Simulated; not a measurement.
# C2H3AlCl2O: one molecule under many settings, part 2 of 2

Gaussian basis; the settings change from run to run.

**7. wB97X-V/def2-TZVP**

Options: atoms shaken by 0.03 Å, relativity set to scalar, the search for lower states set to off.

File in.yaml:

```yaml
crystal:
  periodic: [false, false, false]
  atoms:
    - {symbol: Cl, position_ang: [0.299616, -0.532358, 2.296107]}
    - {symbol: C, position_ang: [-0.588492, -0.374246, 0.712804]}
    - {symbol: C, position_ang: [0.411023, -0.703468, -0.438471]}
    - {symbol: Al, position_ang: [0.242622, 1.212789, -0.734061]}
    - {symbol: Cl, position_ang: [0.697157, 2.842213, -1.937385]}
    - {symbol: O, position_ang: [-0.920660, 0.991734, 0.577587]}
    - {symbol: H, position_ang: [-1.470083, -1.010860, 0.793901]}
    - {symbol: H, position_ang: [1.360318, -1.134220, -0.032479]}
    - {symbol: H, position_ang: [-0.038697, -1.324487, -1.133740]}
basis:
  gaussian: {orbitals: def2-TZVP}
hamiltonian: {xc: {name: wB97X-V}, pseudopotentials: {relativity: scalar}}
scf: {lower_state_search: off}
```

Started as:

```console
$ dft run in.yaml --threads 4 --pin off --events-out ev --progress --plain --max-ram 10444MiB
```

Log, shortened:

```text
Functional definition: wB97X-V
  name "wB97X-V"
  cite "Mardirossian & Head-Gordon, Phys. Chem. Chem. Phys. 16, 9904 (2014) doi:10.1039/C3CP54374A"
  cite "Becke, J. Chem. Phys. 107, 8554 (1997) doi:10.1063/1.475007"
  cite "Vydrov & Van Voorhis, J. Chem. Phys. 133, 244103 (2010) doi:10.1063/1.3521275"
[...]
      + integral(e_c_pw_opposite_spin*poly(b97_u_opposite, cos0, cos1)) + vv10(b, c)
[...]
1428 factors; their error is unknown
310 factors; integrals over basis functions are off by at most 3.2e-5 eV
[...]
mean field -35892.50456791 eV, -1319.0252140572 hartree, gradient 8.1e-6 eV, S^2 0.000000; 0 other end points of the search recorded, 0 dependent functions left out
reference -35892.50456586 eV, -1319.0252139820 hartree; 35, 35 occupied and 187, 187 virtual orbitals, 1428 factors
Total energy: -35892.50456586 eV, -1319.0252139820 hartree
Relativity: scalar
Checks for a lower state left out: stability, starts, cluster_reference, orbital_swaps, neighbouring_geometries, increment
```

Run time: 2.4 s. Hardware: 4 threads of Intel Xeon 6975P-C, shared host; peak memory 0.59 GiB.

**8. r2SCAN/def2-mTZVP**

This run has unrestricted orbitals, atoms shaken by 0.08 Å, rVV10 dispersion, relativity set to scalar.

File in.yaml:

```yaml
crystal:
  periodic: [false, false, false]
  atoms:
    - {symbol: Cl, position_ang: [0.230153, -0.547941, 2.308319]}
    - {symbol: C, position_ang: [-0.646453, -0.423501, 0.683069]}
    - {symbol: C, position_ang: [0.368077, -0.750833, -0.568461]}
    - {symbol: Al, position_ang: [0.247929, 1.094496, -0.692503]}
    - {symbol: Cl, position_ang: [0.742514, 2.889244, -1.922582]}
    - {symbol: O, position_ang: [-0.993470, 0.933667, 0.609086]}
    - {symbol: H, position_ang: [-1.442557, -0.923741, 0.866163]}
    - {symbol: H, position_ang: [1.494840, -1.089122, -0.187864]}
    - {symbol: H, position_ang: [-0.197504, -1.428414, -1.318128]}
basis:
  gaussian: {orbitals: def2-mTZVP}
magnetization: {spin_polarized: true, initial_magnetization: 0}
hamiltonian: {xc: {name: r2SCAN}, dispersion: rvv10, pseudopotentials: {relativity: scalar}}
output: {forces: true}
```

The command is unchanged.

Log, shortened:

```text
Functional definition: r2SCAN+rVV10
  name "r2SCAN+rVV10"
  cite "Furness, Kaplan, Ning, Perdew & Sun, J. Phys. Chem. Lett. 11, 8208 (2020) doi:10.1021/acs.jpclett.0c02405"
  cite "Furness, Kaplan, Ning, Perdew & Sun, J. Phys. Chem. Lett. 11, 9248 (2020) doi:10.1021/acs.jpclett.0c03077"
  cite "Vydrov & Van Voorhis, J. Chem. Phys. 133, 244103 (2010) doi:10.1063/1.3521275"
  cite "Sabatini, Gorni & de Gironcoli, Phys. Rev. B 87, 041108(R) (2013) doi:10.1103/PhysRevB.87.041108"
  cite "Ning et al., Phys. Rev. B 106, 075422 (2022) doi:10.1103/PhysRevB.106.075422"
  parent "r2scan"
[...]
1341 factors; their error is unknown
[...]
mean field -35889.02406820 eV, -1318.8973080522 hartree, gradient 4.0e-5 eV, S^2 0.000000; 0 other end points of the search recorded, 0 dependent functions left out
[...]
reference -35889.02408309 eV, -1318.8973085993 hartree; 35, 35 occupied and 102, 102 virtual orbitals, 1341 factors
Total energy: -35889.02408309 eV, -1318.8973085993 hartree
Relativity: scalar
Atom 0 at     0.230153    -0.547941     2.308319 Å, force     0.557984    -0.553931     0.268886 eV/Å
Atom 1 at    -0.646453    -0.423501     0.683069 Å, force     6.087469     3.921654    -0.725097 eV/Å
Atom 2 at     0.368077    -0.750833    -0.568461 Å, force     0.704884    -2.335059     1.358606 eV/Å
Atom 3 at     0.247929     1.094496    -0.692503 Å, force    -0.997801     2.993569    -0.551177 eV/Å
Atom 4 at     0.742514     2.889244    -1.922582 Å, force    -0.339748    -1.474726     1.079407 eV/Å
Atom 5 at    -0.993470     0.933667     0.609086 Å, force     0.969824     0.371627    -1.898463 eV/Å
Atom 6 at    -1.442557    -0.923741     0.866163 Å, force    -5.232657    -4.000466     0.428748 eV/Å
Atom 7 at     1.494840    -1.089122    -0.187864 Å, force    -3.206344     0.206909    -1.078214 eV/Å
Atom 8 at    -0.197504    -1.428414    -1.318128 Å, force     1.456390     0.870424     1.117303 eV/Å
Dipole moment:     0.070020    -0.407479    -0.427761 e Å
```

Run time: 3.6 s. Hardware: 4 threads of Intel Xeon 6975P-C, shared host; peak memory 0.33 GiB.

Largest force 7.278 eV/Å, dipole 2.86 D, ⟨S²⟩ 0.000.

**9. SVWN5/def2-TZVPD**

This run has atoms shaken by 0.15 Å.

File in.yaml:

```yaml
crystal:
  periodic: [false, false, false]
  atoms:
    - {symbol: Cl, position_ang: [0.133559, -0.589896, 2.040201]}
    - {symbol: C, position_ang: [-0.638952, -0.061766, 0.515931]}
    - {symbol: C, position_ang: [0.324279, -0.910150, -0.243331]}
    - {symbol: Al, position_ang: [0.235834, 1.342168, -0.535721]}
    - {symbol: Cl, position_ang: [0.843272, 2.938222, -1.954651]}
    - {symbol: O, position_ang: [-0.894034, 1.083152, 0.535123]}
    - {symbol: H, position_ang: [-1.369488, -1.035631, 0.655900]}
    - {symbol: H, position_ang: [1.112338, -1.354727, -0.283533]}
    - {symbol: H, position_ang: [-0.109073, -1.187774, -1.424429]}
basis:
  gaussian: {orbitals: def2-TZVPD}
hamiltonian: {xc: {name: SVWN5}}
output: {forces: true}
```

Same command.

Log, shortened:

```text
Functional definition: SVWN5
  name "SVWN5"
  cite "Dirac, Proc. Camb. Phil. Soc. 26, 376 (1930) doi:10.1017/S0305004100016108"
  cite "Slater, Phys. Rev. 81, 385 (1951) doi:10.1103/PhysRev.81.385"
  cite "Vosko, Wilk & Nusair, Can. J. Phys. 58, 1200 (1980) doi:10.1139/p80-159"
[...]
1509 factors; their error is unknown
[...]
mean field -35668.90408553 eV, -1310.8080478916 hartree, gradient 1.9e-5 eV, S^2 0.000000; 0 other end points of the search recorded, 0 dependent functions left out
[...]
reference -35668.90415692 eV, -1310.8080505153 hartree; 35, 35 occupied and 241, 241 virtual orbitals, 1509 factors
Total energy: -35668.90415692 eV, -1310.8080505153 hartree
Atom 0 at     0.133559    -0.589896     2.040201 Å, force     1.156519     0.001786     3.688502 eV/Å
Atom 1 at    -0.638952    -0.061766     0.515931 Å, force    -0.059402   -17.996940     4.024626 eV/Å
Atom 2 at     0.324279    -0.910150    -0.243331 Å, force   -10.429652     8.770957    -7.464469 eV/Å
Atom 3 at     0.235834     1.342168    -0.535721 Å, force     6.302416     1.897876    -6.199955 eV/Å
Atom 4 at     0.843272     2.938222    -1.954651 Å, force    -0.605014    -0.971102     1.093419 eV/Å
Atom 5 at    -0.894034     1.083152     0.535123 Å, force    -6.004639     9.842087     1.650246 eV/Å
Atom 6 at    -1.369488    -1.035631     0.655900 Å, force    -0.668729     2.733196    -0.725007 eV/Å
Atom 7 at     1.112338    -1.354727    -0.283533 Å, force     9.886868    -5.000497     1.284038 eV/Å
Atom 8 at    -0.109073    -1.187774    -1.424429 Å, force     0.421634     0.722636     2.648601 eV/Å
Dipole moment:    -0.130682    -0.123563    -0.196925 e Å
```

It took 1.6 s on 4 threads of Intel Xeon 6975P-C, shared host; peak memory 0.47 GiB.

Largest force 18.442 eV/Å, dipole 1.28 D.

**10. PBE0/cc-pVTZ**

This run has charge -1, multiplicity 2.

File in.yaml:

```yaml
crystal:
  periodic: [false, false, false]
  atoms:
    - {symbol: Cl, position_ang: [0.290381, -0.539324, 2.318773]}
    - {symbol: C, position_ang: [-0.534586, -0.339933, 0.723355]}
    - {symbol: C, position_ang: [0.421763, -0.709952, -0.429703]}
    - {symbol: Al, position_ang: [0.226535, 1.186142, -0.760533]}
    - {symbol: Cl, position_ang: [0.702672, 2.834183, -1.920346]}
    - {symbol: O, position_ang: [-0.898874, 1.002631, 0.535376]}
    - {symbol: H, position_ang: [-1.424810, -0.966523, 0.788498]}
    - {symbol: H, position_ang: [1.363372, -1.148705, -0.112872]}
    - {symbol: H, position_ang: [-0.057953, -1.364817, -1.159748]}
basis:
  gaussian: {orbitals: cc-pVTZ}
total_charge: -1
magnetization: {spin_polarized: true, initial_magnetization: 1}
hamiltonian: {xc: {name: PBE0}}
```

Launched as before.

Log, shortened:

```text
Functional definition: PBE0
  name "PBE0"
  cite "Adamo & Barone, J. Chem. Phys. 110, 6158 (1999) doi:10.1063/1.478522"
  cite "Perdew, Burke & Ernzerhof, Phys. Rev. Lett. 77, 3865 (1996) doi:10.1103/PhysRevLett.77.3865"
  parent pbe
[...]
1576 factors; their error is unknown
[...]
mean field -35801.18994199 eV, -1315.6694634499 hartree, gradient 8.4e-6 eV, S^2 0.752999; 3 other end points of the search recorded, 0 dependent functions left out
reference -35801.18997611 eV, -1315.6694647037 hartree; 36, 35 occupied and 198, 199 virtual orbitals, 1576 factors
Total energy: -35801.18997611 eV, -1315.6694647037 hartree
```

Wall time 19 s (4 threads of Intel Xeon 6975P-C, shared host); peak memory 1.4 GiB.

⟨S²⟩ 0.753.

**11. The runs in one table**

```
               level  charge  multiplicity               geometry  functions  energy (eV)   time
   B97M-V/def2-TZVPP       0             1                relaxed        261   -35809.068  4.6 s
     wB97M-V/cc-pVTZ      -1             2  relaxed, point charge        234   -35815.321   30 s
  r2SCANh/cc-pVTZ-DK       0             3                relaxed        234   -35898.920   30 s
   rPW86-PBE/cc-pVDZ       0             1                 scaled        111   -35850.320  1.6 s
r2SCAN50/aug-cc-pVTZ       0             1                 scaled        357   -35811.026    9 s
   wB97X-V/def2-TZVP       0             1                 shaken        222   -35892.505  2.4 s
   r2SCAN/def2-mTZVP       0             1                 shaken        137   -35889.024  3.6 s
    SVWN5/def2-TZVPD       0             1                 shaken        276   -35668.904  1.6 s
        PBE0/cc-pVTZ      -1             2                relaxed        234   -35801.190   19 s
```

**12. What came out**

This closing draws on all 2 parts.

```
quantity                     value
    runs                         9
quickest   SVWN5/def2-TZVPD, 1.6 s
 slowest  r2SCANh/cc-pVTZ-DK, 30 s
```

**Reading.** The runs differ in state or geometry as well as level, so their energies can't be set against each other. r2SCANh/cc-pVTZ-DK took 19 times as long as SVWN5/def2-TZVPD. The jobs differ in tasks and options as well as level.
